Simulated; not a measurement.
# ZnNi: a line through an energy map

One line of a two-coordinate grid on ZnNi (P4/mmm, No. 123; 2 atoms in the cell): c/a of the conventional cell is varied, at volume per atom = 12.55 Å³.

Program: an electronic-structure code. Level of theory: DFT PBE, scalar-relativistic, plane waves, PAW. These are calculated values, not measurements.

16 further runs of the same task are left out: 16 set aside as unsound or not needed.

### 1 The system as given

Symmetry: P4/mmm, No. 123, tetragonal system. Conventional cell: a = 2.708 Å, b = 2.708 Å, c = 3.292 Å, α = 90.00°, β = 90.00°, γ = 90.00°. Zn (site symmetry 4/mmm) is surrounded by 8 Ni at 2.53 Å and 4 Zn at 2.71 Å. Ni (site symmetry 4/mmm) is surrounded by 8 Zn at 2.53 Å and 4 Ni at 2.71 Å.

Structure file:

```xyz
2
Lattice="1.9032 -1.9147 0.2104 1.9032 1.9147 0.2104 -0.3618 0.0000 3.2722" Properties=species:S:1:pos:R:3 pbc="T T T"
Zn    1.7223    0.0000    1.8466
Ni    0.0000    0.0000    0.0000
```

It goes back to an entry of the Materials Project, which need not be the stable form.

It is the result of an earlier relaxation at this level (volume 12.07 Å³/atom; gap on the mesh: none (metal)).

### 2 Plan of the line

The energy is mapped over volume and the cell's shape.

The axes are (1) volume per atom: 7 values from 10.62 to 13.52 Å³; (2) c/a of the conventional cell: 7 values from 1.122 to 1.317.

Nothing else is relaxed (symmetry fixes all fractional coordinates). Energies count from the relaxed crystal. Points are written as (first, second).

### 3 Point (12.55 Å³, 1.122)

input.yaml reads:

```yaml
crystal:
  lattice:
    - [1.9805141635, -1.9924335257, 0.2189924149]
    - [1.9805141635, 1.9924335257, 0.2189924149]
    - [-0.3474788545, 0.0, 3.142739671]
  atoms:
    - { symbol: Zn, position: [0.5, 0.5, 0.5] }
    - { symbol: Ni, position: [0.0, 0.0, 0.0] }
basis:
  ecutwfc: 520.0
kpoints:
  mp_grid: { grid: [18, 18, 16] }
hamiltonian:
  xc: pbe
scf:
  occupations: { method: gaussian, width: 0.15 }
output:
  forces: true
  stress: true
  eigenvalues: true
  write_density: true
  write_potential: true
  elf: true
  volumetric_format: npy
```

Run with:

```
dft run input.yaml --threads 2 --pin off --max-ram 4096MiB --backend cpu --events-out ev --progress --plain --runs-dir out
```

Log, cut to the lines that bear on the results:

```text
Warning: 4 symmetry operations that the atoms keep within the bar at which the run's group was sought (crystal.symmetry.tolerance 1.0e-5, or twice it) were not taken beside the 4 unitary ones that the detection took (of a slab, those that keep its plane). If the more symmetric cell is [...]
Warning: RAYON_NUM_THREADS=2 ignored (pool sized by the plan → 2); use --threads N
[...]
Pseudopotentials: kind: paw
Pseudopotential: Zn, paw, valence charge 12, recommended cutoff 420 eV (normal), Zn.paw
Pseudopotential: Ni, paw, valence charge 18, recommended cutoff 420 eV (normal), Ni.paw
Functional definition: PBE
[...]
Crystal: 2 atoms, lattice volume = 25.106 Å³
Basis set: ecut = 520 eV, 675 PW (Γ), exchange–correlation on 48×48×48 points (8 copies of the dense FFT grid, shifted against one another)
Bands: 19, of which v1, the nominal top of the filled ones, is band 15 counted from 1 (14 counted from 0)
Symmetry: 4 space group operations
Space group: C2/m (ITA 12), of the structure as read, at distance tolerance 2.9e-5 Å
k-points: 1379 of 5184
[...]
SCF iter   1: F=—  HF=-9159.236507 eV  |F-HF|=—  |Δ(HF+E_count)|=         —  Δρ=6.86e-3  dr2=5.99e-3  ethr=1.77e-3  ⟨swp⟩=4.7  Hψ=115213  notcnv=0
[...]
SCF iter   6: F=-9159.235856 eV  HF=-9159.235856 eV  |F-HF|=1.87e-8  |Δ(HF+E_count)|=   1.65e-7  Δρ=1.28e-5  dr2=2.51e-8  ethr=3.33e-10  ⟨swp⟩=10.4  Hψ=204088  notcnv=0
[...]
SCF converged after 6 iterations
Free energy (F): -9159.235856 eV
[...]
E sigma→0 (E₀):  -9159.231463 eV
Entropy (-TS):   -0.008787 eV (-4.393 meV/atom)
Fermi energy:    14.308063 eV
[...]
--- Forces (eV/Å), atoms counted from 1 ---
  atom   1  Zn     0.00000000     0.00000000     0.00000000
  atom   2  Ni     0.00000000     0.00000000     0.00000000
[...]
--- Stress (GPa, compression-positive) ---
       -5.855929       0.000000      -0.209603
        0.000000      -5.868079       0.000000
       -0.209603       0.000000      -3.990195
  P = ⅓ Tr σ = -5.2381 GPa (-52.381 kbar)
--- Band table (eV; the first three rows and the last of 1379) ---
  k-point 0: bands = ["-88.5324", "-48.9357", "-48.9357", "-48.9294", "4.5033", "6.8310", "6.8994", "7.5753", "7.5754", "7.6890", "12.1414", "12.2937", "13.4134", "13.4134", "13.5433", "18.8043", "22.7273", "22.7277", "24.5035"]
[...]
```

Run time: 19 s. Hardware: 2 threads of Intel Xeon Platinum 8488C (Sapphire Rapids), shared host; peak memory 1 GiB.

Density in a lattice plane of the grid's cell (edges 2.82 and 3.16 Å, at 0.000 of the third edge), which holds Ni.

Ten even steps from '0' (0.15 e/Å³) to '9' (60.84 e/Å³):
```
7642100000000000001246
4321000000000000000123
1110000000000000000011
0000000000000000000000
0000000000000000000000
0000000000000000000000
0000000000000000000000
0000000000000000000000
0000000000000000000000
0000000000000000000000
0000000000000000000000
0000000000000000000000
0000000000000000000000
0000000000000000000000
0000000000000000000000
0000000000000000000000
1110000000000000000011
4321000000000000000123
7642100000000000001246
9852100000000000001258
```
Columns run along the first of these edges and rows up along the second, over one cell in 22 and 20 even steps from the bottom left corner. Atoms in the plane (fractional): Ni at (0.00, 0.00).

ELF in the same plane.

Ten even steps from '0' (0.16) to '9' (0.73):
```
8764210000121000012467
6543210001222100012345
3332100001222100001233
2111000011222110000111
0000000012222210000000
0000001122222221100000
0000011222222222110000
0001112222222222211100
1111122222222222221111
1111222222111222222111
1111122222222222221111
0001112222222222211100
0000011222222222110000
0000001122222221100000
0000000012222210000000
2111000011222110000111
3332100001222100001233
6543210001222100012345
8764210000121000012467
9875310000121000013578
```
Columns run along the first of these edges and rows up along the second, over one cell in 22 and 20 even steps from the bottom left corner. Atoms in the plane (fractional): Ni at (0.00, 0.00).

Both are smooth fields of the valence electrons: close to the nuclei they are not physical.

On the map this point reads 13 meV/atom.

### 4 The run at (12.55 Å³, 1.153)

input.yaml reads:

```yaml
crystal:
  lattice:
    - [1.9629450931, -1.9747587654, 0.2170501627]
    - [1.9629450931, 1.9747587654, 0.2170501627]
    - [-0.3537267975, 0.0, 3.1992486019]
  atoms:
    - { symbol: Zn, position: [0.5, 0.5, 0.5] }
    - { symbol: Ni, position: [0.0, 0.0, 0.0] }
basis:
  ecutwfc: 520.0
kpoints:
  mp_grid: { grid: [18, 18, 16] }
hamiltonian:
  xc: pbe
scf:
  occupations: { method: gaussian, width: 0.15 }
output:
  forces: true
  stress: true
  eigenvalues: true
```

Run with:

```
dft run input.yaml --threads 2 --pin off --max-ram 4096MiB --backend cpu --events-out ev --progress --plain --runs-dir out
```

Log, cut to the lines that bear on the results:

```text
Warning: 4 symmetry operations that the atoms keep within the bar at which the run's group was sought (crystal.symmetry.tolerance 1.0e-5, or twice it) were not taken beside the 4 unitary ones that the detection took (of a slab, those that keep its plane). If the more symmetric cell is [...]
Warning: RAYON_NUM_THREADS=2 ignored (pool sized by the plan → 2); use --threads N
[...]
[... 4 set-up lines as earlier in the session ...]
[...]
Crystal: 2 atoms, lattice volume = 25.106 Å³
Basis set: ecut = 520 eV, 683 PW (Γ), exchange–correlation on 48×48×48 points (8 copies of the dense FFT grid, shifted against one another)
Bands: 19, of which v1, the nominal top of the filled ones, is band 15 counted from 1 (14 counted from 0)
[... 2 set-up lines as earlier in the session ...]
k-points: 1379 of 5184
[...]
SCF iter   1: F=—  HF=-9159.241151 eV  |F-HF|=—  |Δ(HF+E_count)|=         —  Δρ=6.04e-3  dr2=4.68e-3  ethr=1.77e-3  ⟨swp⟩=4.7  Hψ=115246  notcnv=0
[...]
SCF iter   6: F=-9159.240784 eV  HF=-9159.240784 eV  |F-HF|=3.54e-9  |Δ(HF+E_count)|=   2.48e-7  Δρ=7.97e-6  dr2=8.95e-9  ethr=3.33e-10  ⟨swp⟩=6.4  Hψ=126741  notcnv=0
[...]
SCF converged after 6 iterations
Free energy (F): -9159.240784 eV
[...]
E sigma→0 (E₀):  -9159.236924 eV
Entropy (-TS):   -0.007719 eV (-3.860 meV/atom)
Fermi energy:    14.290286 eV
[...]
--- Forces (eV/Å), atoms counted from 1 ---
  atom   1  Zn     0.00000000     0.00000000    -0.00000000
  atom   2  Ni     0.00000000     0.00000000     0.00000000
[...]
--- Stress (GPa, compression-positive) ---
       -5.750593      -0.000000      -0.170670
       -0.000000      -5.759254      -0.000000
       -0.170670      -0.000000      -4.232739
  P = ⅓ Tr σ = -5.2475 GPa (-52.475 kbar)
--- Band table (eV; the first three rows and the last of 1379) ---
  k-point 0: bands = ["-88.5287", "-48.9358", "-48.9252", "-48.9251", "4.4986", "6.8079", "6.8894", "7.5673", "7.5674", "7.7006", "12.1215", "12.2796", "13.4156", "13.4156", "13.5830", "18.2829", "23.0712", "23.0716", "23.9709"]
[...]
```

It took 13 s on 2 threads of Intel Xeon Platinum 8488C (Sapphire Rapids), shared host; peak memory 1 GiB.

On the map this point reads 10 meV/atom.

### 5 Grid point (12.55 Å³, 1.184)

input.yaml, as its differences from that of step 4:

```diff
@@ -2,5 +2,5 @@
   lattice:
-    - [1.9629450931, -1.9747587654, 0.2170501627]
-    - [1.9629450931, 1.9747587654, 0.2170501627]
-    - [-0.3537267975, 0.0, 3.1992486019]
+    - [1.9455448049, -1.9572538035, 0.2151265769]
+    - [1.9455448049, 1.9572538035, 0.2151265769]
+    - [-0.3600822978, 0.0, 3.2567303232]
   atoms:
```

Run with:

```
dft run input.yaml --threads 2 --pin off --max-ram 4096MiB --backend cpu --events-out ev --progress --plain --runs-dir out
```

Log, cut to the lines that bear on the results:

```text
[...]
SCF converged after 6 iterations
Free energy (F): -9159.244123 eV
[...]
E sigma→0 (E₀):  -9159.240414 eV
Entropy (-TS):   -0.007417 eV (-3.708 meV/atom)
Fermi energy:    14.268071 eV
[...]
--- Forces (eV/Å), atoms counted from 1 ---
  atom   1  Zn     0.00000000     0.00000000    -0.00000000
  atom   2  Ni     0.00000000     0.00000000     0.00000000
[...]
--- Stress (GPa, compression-positive) ---
       -5.499965      -0.000000      -0.086837
       -0.000000      -5.500578      -0.000000
       -0.086837      -0.000000      -4.731069
  P = ⅓ Tr σ = -5.2439 GPa (-52.439 kbar)
--- Band table (eV; the first three rows and the last of 1379) ---
  k-point 0: bands = ["-88.5214", "-48.9412", "-48.9094", "-48.9093", "4.4928", "6.7810", "6.8757", "7.5590", "7.5592", "7.7095", "12.1053", "12.2598", "13.4224", "13.4224", "13.6288", "17.7834", "23.4207", "23.4210", "23.4470"]
[...]
```

It took 14 s on 2 threads of Intel Xeon Platinum 8488C (Sapphire Rapids), shared host; peak memory 1 GiB.

On the map this point reads 9 meV/atom.

### 6 The run at (12.55 Å³, 1.216)

input.yaml, as its differences from that of step 5:

```diff
@@ -2,5 +2,5 @@
   lattice:
-    - [1.9455448049, -1.9572538035, 0.2151265769]
-    - [1.9455448049, 1.9572538035, 0.2151265769]
-    - [-0.3600822978, 0.0, 3.2567303232]
+    - [1.9282820814, -1.9398872347, 0.2132182064]
+    - [1.9282820814, 1.9398872347, 0.2132182064]
+    - [-0.3665583292, 0.0, 3.3153021776]
   atoms:
```

Run with:

```
dft run input.yaml --threads 2 --pin off --max-ram 4096MiB --backend cpu --events-out ev --progress --plain --runs-dir out
```

Log, cut to the lines that bear on the results:

```text
Warning: 4 symmetry operations that the atoms keep within the bar at which the run's group was sought (crystal.symmetry.tolerance 1.0e-5, or twice it) were not taken beside the 4 unitary ones that the detection took (of a slab, those that keep its plane). If the more symmetric cell is [...]
Warning: RAYON_NUM_THREADS=2 ignored (pool sized by the plan → 2); use --threads N
[...]
[... 4 set-up lines as earlier in the session ...]
[...]
Crystal: 2 atoms, lattice volume = 25.106 Å³
Basis set: ecut = 520 eV, 669 PW (Γ), exchange–correlation on 48×48×50 points (8 copies of the dense FFT grid, shifted against one another)
Bands: 19, of which v1, the nominal top of the filled ones, is band 15 counted from 1 (14 counted from 0)
[... 2 set-up lines as earlier in the session ...]
k-points: 1379 of 5184
[...]
SCF iter   1: F=—  HF=-9159.244788 eV  |F-HF|=—  |Δ(HF+E_count)|=         —  Δρ=3.48e-3  dr2=1.51e-3  ethr=1.77e-3  ⟨swp⟩=4.8  Hψ=116908  notcnv=0
[...]
SCF iter   6: F=-9159.244963 eV  HF=-9159.244963 eV  |F-HF|=5.64e-10  |Δ(HF+E_count)|=   1.08e-7  Δρ=4.65e-6  dr2=2.53e-9  ethr=3.33e-10  ⟨swp⟩=6.1  Hψ=115970  notcnv=0
[...]
SCF converged after 6 iterations
Free energy (F): -9159.244963 eV
[...]
E sigma→0 (E₀):  -9159.241078 eV
Entropy (-TS):   -0.007769 eV (-3.885 meV/atom)
Fermi energy:    14.247426 eV
[...]
--- Forces (eV/Å), atoms counted from 1 ---
  atom   1  Zn     0.00000000     0.00000000     0.00000000
  atom   2  Ni     0.00000000     0.00000000     0.00000000
[...]
--- Stress (GPa, compression-positive) ---
       -5.165327      -0.000000       0.019077
       -0.000000      -5.155546       0.000000
        0.019077       0.000000      -5.342611
  P = ⅓ Tr σ = -5.2212 GPa (-52.212 kbar)
--- Band table (eV; the first three rows and the last of 1379) ---
  k-point 0: bands = ["-88.5117", "-48.9448", "-48.8906", "-48.8906", "4.4859", "6.7505", "6.8593", "7.5514", "7.5515", "7.7164", "12.0905", "12.2346", "13.4331", "13.4331", "13.6785", "17.3046", "22.9325", "23.7762", "23.7766"]
[...]
```

Wall time 18 s (2 threads of Intel Xeon Platinum 8488C (Sapphire Rapids), shared host); peak memory 1 GiB.

Energy on the map's scale: 8 meV/atom.

### 7 Point (12.55 Å³, 1.282)

input.yaml, as its differences from that of step 6:

```diff
@@ -2,5 +2,5 @@
   lattice:
-    - [1.9282820814, -1.9398872347, 0.2132182064]
-    - [1.9282820814, 1.9398872347, 0.2132182064]
-    - [-0.3665583292, 0.0, 3.3153021776]
+    - [1.8942441804, -1.9056445785, 0.2094553867]
+    - [1.8942441804, 1.9056445785, 0.2094553867]
+    - [-0.379850109, 0.0, 3.4355184245]
   atoms:
```

Run with:

```
dft run input.yaml --threads 2 --pin off --max-ram 4096MiB --backend cpu --events-out ev --progress --plain --runs-dir out
```

Log, cut to the lines that bear on the results:

```text
[...]
SCF converged after 6 iterations
Free energy (F): -9159.238214 eV
[...]
E sigma→0 (E₀):  -9159.233721 eV
Entropy (-TS):   -0.008987 eV (-4.494 meV/atom)
Fermi energy:    14.219647 eV
[...]
--- Forces (eV/Å), atoms counted from 1 ---
  atom   1  Zn     0.00000000     0.00000000     0.00000000
  atom   2  Ni     0.00000000     0.00000000     0.00000000
[...]
--- Stress (GPa, compression-positive) ---
       -4.366375       0.000000       0.258039
        0.000000      -4.331582       0.000000
        0.258039       0.000000      -6.678331
  P = ⅓ Tr σ = -5.1254 GPa (-51.254 kbar)
--- Band table (eV; the first three rows and the last of 1379) ---
  k-point 0: bands = ["-88.4908", "-48.9442", "-48.8537", "-48.8537", "4.4690", "6.6806", "6.8206", "7.5396", "7.5397", "7.7263", "12.0561", "12.1689", "13.4643", "13.4643", "13.7802", "16.4097", "21.9365", "24.5047", "24.5050"]
[...]
```

Run time: 16 s. Hardware: 2 threads of Intel Xeon Platinum 8488C (Sapphire Rapids), shared host; peak memory 1 GiB.

That is 11 meV/atom from the zero.

### 8 The run at (12.55 Å³, 1.317)

input.yaml reads:

```yaml
crystal:
  lattice:
    - [1.8774145413, -1.8887137019, 0.2075949169]
    - [1.8774145413, 1.8887137019, 0.2075949169]
    - [-0.3866907654, 0.0, 3.4973880946]
  atoms:
    - { symbol: Zn, position: [0.5, 0.5, 0.5] }
    - { symbol: Ni, position: [0.0, 0.0, 0.0] }
basis:
  ecutwfc: 520.0
kpoints:
  mp_grid: { grid: [18, 18, 16] }
hamiltonian:
  xc: pbe
scf:
  occupations: { method: gaussian, width: 0.15 }
output:
  forces: true
  stress: true
  eigenvalues: true
  write_density: true
  write_potential: true
  elf: true
  volumetric_format: npy
```

Run with:

```
dft run input.yaml --threads 2 --pin off --max-ram 4096MiB --backend cpu --events-out ev --progress --plain --runs-dir out
```

Log, cut to the lines that bear on the results:

```text
[...]
SCF converged after 6 iterations
Free energy (F): -9159.229727 eV
[...]
E sigma→0 (E₀):  -9159.224783 eV
Entropy (-TS):   -0.009887 eV (-4.944 meV/atom)
Fermi energy:    14.214911 eV
[...]
--- Forces (eV/Å), atoms counted from 1 ---
  atom   1  Zn     0.00000000     0.00000000    -0.00000000
  atom   2  Ni     0.00000000     0.00000000    -0.00000000
[...]
--- Stress (GPa, compression-positive) ---
       -3.863145      -0.000000       0.403910
       -0.000000      -3.813135      -0.000000
        0.403910      -0.000000      -7.478128
  P = ⅓ Tr σ = -5.0515 GPa (-50.515 kbar)
--- Band table (eV; the first three rows and the last of 1379) ---
  k-point 0: bands = ["-88.4818", "-48.9410", "-48.8382", "-48.8382", "4.4591", "6.6415", "6.7989", "7.5359", "7.5360", "7.7303", "12.0341", "12.1273", "13.4830", "13.4830", "13.8296", "15.9916", "21.4537", "24.8789", "24.8792"]
[...]
```

Run time: 17 s. Hardware: 2 threads of Intel Xeon Platinum 8488C (Sapphire Rapids), shared host; peak memory 0.99 GiB.

Density in a lattice plane of the grid's cell (edges 2.67 and 3.52 Å, at 0.000 of the third edge), which holds Ni.

Ten even steps from ' ' (0.14 e/Å³) to '@' (60.81 e/Å³):
```
##++--..                      ..--++
--::..                          ..::
....                              ..
                                    
                                    
                                    
                                    
                                    
                                    
                                    
                                    
                                    
                                    
                                    
                                    
                                    
....                              ..
--::..                          ..::
##++--..                      ..--++
@@##==::                      ::==##
```
Columns run along the first of these edges and rows up along the second, over one cell in 18 and 20 even steps from the bottom left corner. Atoms in the plane (fractional): Ni at (0.00, 0.00).

ELF in the same plane.

Values, 12 rows by 10 columns:
```
0.55 0.44 0.29 0.18 0.20 0.29 0.20 0.18 0.29 0.44
0.31 0.28 0.21 0.17 0.24 0.32 0.24 0.17 0.21 0.28
0.19 0.18 0.18 0.22 0.30 0.34 0.30 0.22 0.18 0.18
0.17 0.19 0.24 0.29 0.32 0.33 0.32 0.29 0.24 0.19
0.22 0.23 0.26 0.29 0.29 0.28 0.29 0.29 0.26 0.23
0.23 0.24 0.26 0.28 0.27 0.26 0.27 0.28 0.26 0.24
0.22 0.23 0.26 0.29 0.29 0.28 0.29 0.29 0.26 0.23
0.17 0.19 0.24 0.29 0.32 0.33 0.32 0.29 0.24 0.19
0.19 0.18 0.18 0.22 0.30 0.34 0.30 0.22 0.18 0.18
0.31 0.28 0.21 0.17 0.24 0.32 0.24 0.17 0.21 0.28
0.55 0.44 0.29 0.18 0.20 0.29 0.20 0.18 0.29 0.44
0.73 0.57 0.33 0.20 0.19 0.28 0.19 0.20 0.33 0.57
```
Columns run along the first of these edges and rows up along the second, over one cell in 10 and 12 even steps from the bottom left corner. Atoms in the plane (fractional): Ni at (0.00, 0.00).

Both are smooth fields of the valence electrons: close to the nuclei they are not physical.

On the map this point reads 16 meV/atom.

### 9 Results

```
c/a of the conventional cell  step  energy (meV/atom)  slope (meV/atom per unit)  pressure (GPa)
                       1.122     3                 13                        −89          −5.238
                       1.153     4                 10                        −70          −5.248
                       1.184     5                  9                        −35          −5.244
                       1.216     6                  8                          8          −5.221
                       1.249     –                  9                         49          −5.181
                       1.282     7                 11                         97          −5.125
                       1.317     8                 16                        147          −5.051
```

Energies count from the relaxed crystal. Rows without a step come from runs not printed here or follow by symmetry. Slopes come from the forces (and the stress, where the cell changes), not from differences of energies.

**Reading.** Along the line the energy is lowest at 1.216, 8 meV/atom from the zero. A fit to energies and slopes at the lowest point and its two neighbours puts the minimum at 1.2095, with a curvature of about 1300 meV/atom per (unit)². The highest point computed, at 1.317, lies 8 meV/atom above the lowest. This is one cut through a surface in two coordinates; the map's lowest point lies off it. The final runs have no spin polarisation, so no magnetic state was tried and one may lie lower.
